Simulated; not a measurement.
**C₂H₉NOSiZn: one molecule under many settings**

Aim: run C₂H₉NOSiZn under a spread of inputs, and see what each costs and gives.

Program: an electronic-structure code, Gaussian basis. Level of theory: the settings change from run to run. These are calculated values, not measurements.

### 1 The relaxed structure

The structure was relaxed beforehand with PBE0-D4 in a triple-zeta def2 set.

SMILES `C[N](C)[Zn][O][SiH3]`, 15 atoms, charge 0, spin multiplicity 1.

Atoms are counted from 1 here; the program's logs count them from 0.

Bond lengths: C1–N2 1.438 Å, C1–H7 1.093 Å, C1–H8 1.101 Å, C1–H9 1.102 Å, N2–C3 1.439 Å, N2–Zn4 1.796 Å, C3–H10 1.102 Å, C3–H11 1.101 Å, C3–H12 1.093 Å, Zn4–O5 1.762 Å, O5–Si6 1.621 Å, Si6–H13 1.494 Å, Si6–H14 1.489 Å, Si6–H15 1.491 Å. Angles: N2–C1–H7 111.6°, N2–C1–H8 111.2°, N2–C1–H9 112.4°, H7–C1–H8 107.2°, H7–C1–H9 107.4°, H8–C1–H9 106.9°, C1–N2–C3 112.6°, C1–N2–Zn4 123.3°, C3–N2–Zn4 123.2°, N2–C3–H10 112.3°, N2–C3–H11 111.2°, N2–C3–H12 111.6°, H10–C3–H11 106.9°, H10–C3–H12 107.4°, H11–C3–H12 107.2°, N2–Zn4–O5 176.0°, Zn4–O5–Si6 142.5°, O5–Si6–H13 112.0° and more.

### 2 revPBE0/cc-pVDZ

Options: coordinates scaled by 1.05, a point charge of 2.00 e beside it, high accuracy.

Input file in.yaml:

```yaml
crystal:
  periodic: [false, false, false]
  atoms:
    - {symbol: C, position_ang: [-0.114591, -2.278976, 1.037603]}
    - {symbol: N, position_ang: [0.525332, -1.233294, 0.155448]}
    - {symbol: C, position_ang: [2.019598, -1.414756, 0.030339]}
    - {symbol: Zn, position_ang: [-0.386406, 0.294769, -0.469266]}
    - {symbol: O, position_ang: [-1.315714, 1.724991, -1.185923]}
    - {symbol: Si, position_ang: [-1.695960, 3.360866, -0.912680]}
    - {symbol: H, position_ang: [-1.250995, -2.135833, 1.105082]}
    - {symbol: H, position_ang: [0.071372, -3.343496, 0.626131]}
    - {symbol: H, position_ang: [0.301212, -2.258129, 2.117480]}
    - {symbol: H, position_ang: [2.558465, -1.344601, 1.052172]}
    - {symbol: H, position_ang: [2.279087, -2.449250, -0.416391]}
    - {symbol: H, position_ang: [2.484562, -0.622709, -0.657411]}
    - {symbol: H, position_ang: [-1.682965, 3.719489, 0.614499]}
    - {symbol: H, position_ang: [-3.121618, 3.674535, -1.471327]}
    - {symbol: H, position_ang: [-0.671367, 4.306384, -1.625724]}
basis:
  gaussian: {orbitals: cc-pVDZ, point_charges: [{charge: 2.00, position_ang: [5.576, -0.937, 0.918]}]}
hamiltonian: {xc: {name: revPBE0}}
accuracy: high
```

Launch:

```console
> dft run in.yaml --threads 2 --pin off --events-out ev --progress --plain --max-ram 22528MiB --backend cpu
```

Standard output:

```text
Functional definition: revPBE0
  name "revPBE0"
  cite "Zhang & Yang, Phys. Rev. Lett. 80, 890 (1998) doi:10.1103/PhysRevLett.80.890"
  cite "Adamo & Barone, J. Chem. Phys. 110, 6158 (1999) doi:10.1063/1.478522"
  cite "Perdew, Burke & Ernzerhof, Phys. Rev. Lett. 77, 3865 (1996) doi:10.1103/PhysRevLett.77.3865"
  parameter a = 0.25
  parameter kappa = 1.245
  parameter beta = 0.06672455060314922
  exchange = (1 - a)*pbe_x(kappa = kappa, mu = beta*pi^2/3) + a*exact_x
  correlation = pbe_c(beta = beta)
3935 factors; integrals over basis functions are off by at most 4.6e-8 eV
mean field evaluation 1: about -62038.2861 eV, gradient 7.4e1 eV
mean field evaluation 2: about -61999.0409 eV, gradient 1.6e2 eV
mean field evaluation 4: about -62048.8759 eV, gradient 1.2e1 eV
mean field evaluation 8: about -62049.5002 eV, gradient 1.2e0 eV
mean field evaluation 16: about -62049.5040 eV, gradient 1.3e-4 eV
mean field -62049.50396403 eV, -2280.2772120138 hartree, gradient 2.2e-8 eV, S^2 0.000000; 0 other end points of the search recorded, 0 dependent functions left out
reference -62049.50396908 eV, -2280.2772121992 hartree; 40, 40 occupied and 122, 122 virtual orbitals, 3935 factors
Total energy: -62049.50396908 eV, -2280.2772121992 hartree
```

Wall time 21 s (2 threads of AMD EPYC 7R13, shared host); peak memory 1.1 GiB.

### 3 r2SCANh/aug-cc-pVTZ

Input file in.yaml:

```yaml
crystal:
  periodic: [false, false, false]
  atoms:
    - {symbol: C, position_ang: [-0.109134, -2.170453, 0.988193]}
    - {symbol: N, position_ang: [0.500317, -1.174566, 0.148046]}
    - {symbol: C, position_ang: [1.923426, -1.347387, 0.028894]}
    - {symbol: Zn, position_ang: [-0.368006, 0.280732, -0.446920]}
    - {symbol: O, position_ang: [-1.253061, 1.642848, -1.129451]}
    - {symbol: Si, position_ang: [-1.615200, 3.200825, -0.869219]}
    - {symbol: H, position_ang: [-1.191424, -2.034127, 1.052459]}
    - {symbol: H, position_ang: [0.067973, -3.184282, 0.596315]}
    - {symbol: H, position_ang: [0.286869, -2.150599, 2.016648]}
    - {symbol: H, position_ang: [2.436633, -1.280572, 1.002068]}
    - {symbol: H, position_ang: [2.170559, -2.332619, -0.396563]}
    - {symbol: H, position_ang: [2.366249, -0.593056, -0.626105]}
    - {symbol: H, position_ang: [-1.602824, 3.542370, 0.585237]}
    - {symbol: H, position_ang: [-2.972969, 3.499557, -1.401264]}
    - {symbol: H, position_ang: [-0.639397, 4.101318, -1.548309]}
basis:
  gaussian: {orbitals: aug-cc-pVTZ}
hamiltonian: {xc: {name: r2SCANh}}
output: {forces: true}
```

Launch:

```console
> dft run in.yaml --threads 2 --pin off --events-out ev --progress --plain --max-ram 22528MiB --backend cuda --devices 0, --max-vram 18GiB
```

Standard output (excerpt; [...] marks lines left out):

```text
Functional definition: r2SCANh
  name "r2SCANh"
  cite "Bursch, Neugebauer, Ehlert & Grimme, J. Chem. Phys. 156, 134105 (2022) doi:10.1063/5.0086040"
  cite "Furness, Kaplan, Ning, Perdew & Sun, J. Phys. Chem. Lett. 11, 8208 (2020) doi:10.1021/acs.jpclett.0c02405"
  cite "Furness, Kaplan, Ning, Perdew & Sun, J. Phys. Chem. Lett. 11, 9248 (2020) doi:10.1021/acs.jpclett.0c03077"
  parent r2scan
[...]
2358 factors; their error is unknown
[...]
mean field -62055.21483435 eV, -2280.4870826268 hartree, gradient 4.8e-5 eV, S^2 0.000000; 0 other end points of the search recorded, 0 dependent functions left out
[...]
reference -62055.21486164 eV, -2280.4870836299 hartree; 40, 40 occupied and 494, 494 virtual orbitals, 2358 factors
Total energy: -62055.21486164 eV, -2280.4870836299 hartree
Atom 0 at    -0.109134    -2.170453     0.988193 Å, force    -0.103280    -0.154533     0.137291 eV/Å
[...]
Atom 5 at    -1.615200     3.200825    -0.869219 Å, force    -0.052550     0.212423     0.034887 eV/Å
Atom 6 at    -1.191424    -2.034127     1.052459 Å, force     0.082151    -0.000021    -0.010835 eV/Å
Atom 7 at     0.067973    -3.184282     0.596315 Å, force    -0.004106     0.073062     0.018651 eV/Å
Atom 8 at     0.286869    -2.150599     2.016648 Å, force    -0.018823     0.003324    -0.069756 eV/Å
Atom 9 at     2.436633    -1.280572     1.002068 Å, force    -0.040806    -0.005843    -0.059117 eV/Å
Atom 10 at     2.170559    -2.332619    -0.396563 Å, force    -0.028055     0.063109     0.030193 eV/Å
Atom 11 at     2.366249    -0.593056    -0.626105 Å, force    -0.043731    -0.051516     0.048369 eV/Å
Atom 12 at    -1.602824     3.542370     0.585237 Å, force    -0.001094     0.001142    -0.020422 eV/Å
Atom 13 at    -2.972969     3.499557    -1.401264 Å, force     0.022428     0.000491     0.008351 eV/Å
Atom 14 at    -0.639397     4.101318    -1.548309 Å, force    -0.017325    -0.008780     0.011530 eV/Å
Dipole moment:     0.204959    -0.324323     0.161909 e Å
```

Wall time 6 s (1 × H100 (card shared with other runs) with 2 threads of AMD EPYC 7R13, shared host); peak host memory 1.3 GiB.

Largest force 0.387 eV/Å, dipole 2.00 D.

### 4 B97M-V/def2-mTZVPP

This run has finite nuclei.

Changes to in.yaml since step 3:

```diff
@@ -19,4 +19,3 @@
 basis:
-  gaussian: {orbitals: aug-cc-pVTZ}
-hamiltonian: {xc: {name: r2SCANh}}
-output: {forces: true}
+  gaussian: {orbitals: def2-mTZVPP, nuclear_model: gaussian}
+hamiltonian: {xc: {name: B97M-V}}
```

Launch:

```console
> dft run in.yaml --threads 2 --pin off --events-out ev --progress --plain --max-ram 22528MiB --backend cpu
```

Standard output (excerpt; [...] marks lines left out):

```text
Functional definition: B97M-V
  name "B97M-V"
  cite "Mardirossian & Head-Gordon, J. Chem. Phys. 142, 074111 (2015) doi:10.1063/1.4907719"
  cite "Becke, J. Chem. Phys. 107, 8554 (1997) doi:10.1063/1.475007"
  cite "Vydrov & Van Voorhis, J. Chem. Phys. 133, 244103 (2010) doi:10.1063/1.3521275"
  # Of w^i u^j: cxij and so on, Table III.
[...]
  gx(w, u) = cx00 + cx01*u + cx02*u^2 + (cx10 + cx11*u)*w
  gss(w, u) = css00 + css02*u^2 + css10*w + (css32*w^3 + css42*w^4)*u^2
  gos(w, u) = cos00 + cos01*u + cos03*u^3 + cos10*w + cos32*w^3*u^2
[...]
      + integral(e_c_pw_mod_opposite_spin*gos(b97_w_opposite, b97_u_opposite)) + vv10(b, c)
1817 factors; their error is unknown
[...]
mean field -62045.72204824 eV, -2280.1382291720 hartree, gradient 4.8e-5 eV, S^2 0.000000; 0 other end points of the search recorded, 0 dependent functions left out
reference -62045.72212618 eV, -2280.1382320362 hartree; 40, 40 occupied and 151, 151 virtual orbitals, 1817 factors
Total energy: -62045.72212618 eV, -2280.1382320362 hartree
```

It took 15 s on 2 threads of AMD EPYC 7R13, shared host.

### 5 wB97M-V/6-31G

Set apart from the defaults: charge +1, multiplicity 2, restricted open-shell orbitals, high accuracy, the search for lower states set to light.

Changes to in.yaml since step 4:

```diff
@@ -19,3 +19,8 @@
 basis:
-  gaussian: {orbitals: def2-mTZVPP, nuclear_model: gaussian}
-hamiltonian: {xc: {name: B97M-V}}
+  gaussian: {orbitals: 6-31G}
+total_charge: 1
+magnetization: {spin_polarized: false, initial_magnetization: 1}
+hamiltonian: {xc: {name: wB97M-V}}
+accuracy: high
+scf: {lower_state_search: light}
+output: {forces: true}
```

The command is unchanged.

Standard output (excerpt; [...] marks lines left out):

```text
Functional definition: wB97M-V
  name "wB97M-V"
  cite "Mardirossian & Head-Gordon, J. Chem. Phys. 144, 214110 (2016) doi:10.1063/1.4952647"
  cite "Becke, J. Chem. Phys. 107, 8554 (1997) doi:10.1063/1.475007"
  cite "Vydrov & Van Voorhis, J. Chem. Phys. 133, 244103 (2010) doi:10.1063/1.3521275"
  # Of w^i u^j: cxij and so on, Table III.
[...]
  gx(w, u) = 1 - cx + cx01*u + cx10*w
  gss(w, u) = css00 + css04*u^4 + css10*w + css20*w^2 + css43*w^4*u^3
  gos(w, u) = cos00 + cos10*w + (cos20 + cos21*u)*w^2 + (cos60 + cos61*u)*w^6
[...]
      + integral(e_c_pw_mod_opposite_spin*gos(b97_w_opposite, b97_u_opposite)) + vv10(b, c)
2372 factors; integrals over basis functions are off by at most 2.1e-8 eV
511 factors; integrals over basis functions are off by at most 2.5e-9 eV
[...]
Atom 5 at    -1.615200     3.200825    -0.869219 Å, force    -1.219908     3.970768     0.174328 eV/Å
Atom 6 at    -1.191424    -2.034127     1.052459 Å, force     0.036253     0.038487    -0.021471 eV/Å
Atom 7 at     0.067973    -3.184282     0.596315 Å, force     0.167763     0.113877    -0.016413 eV/Å
Atom 8 at     0.286869    -2.150599     2.016648 Å, force     0.194788     0.113944    -0.164654 eV/Å
Atom 9 at     2.436633    -1.280572     1.002068 Å, force    -0.264919    -0.072795     0.051995 eV/Å
Atom 10 at     2.170559    -2.332619    -0.396563 Å, force    -0.152228    -0.015455     0.133860 eV/Å
Atom 11 at     2.366249    -0.593056    -0.626105 Å, force    -0.053136     0.000402     0.019115 eV/Å
Atom 12 at    -1.602824     3.542370     0.585237 Å, force     0.065529    -0.118280     0.180480 eV/Å
Atom 13 at    -2.972969     3.499557    -1.401264 Å, force    -0.059990    -0.079103    -0.018724 eV/Å
Atom 14 at    -0.639397     4.101318    -1.548309 Å, force     0.150150    -0.048013    -0.035082 eV/Å
Dipole moment:     0.987884    -1.565719     0.755759 e Å
```

Wall time 2.2 min (2 threads of AMD EPYC 7R13, shared host); peak memory 1.9 GiB.

Largest force 5.016 eV/Å.

(Continued in part 2 of 2.)
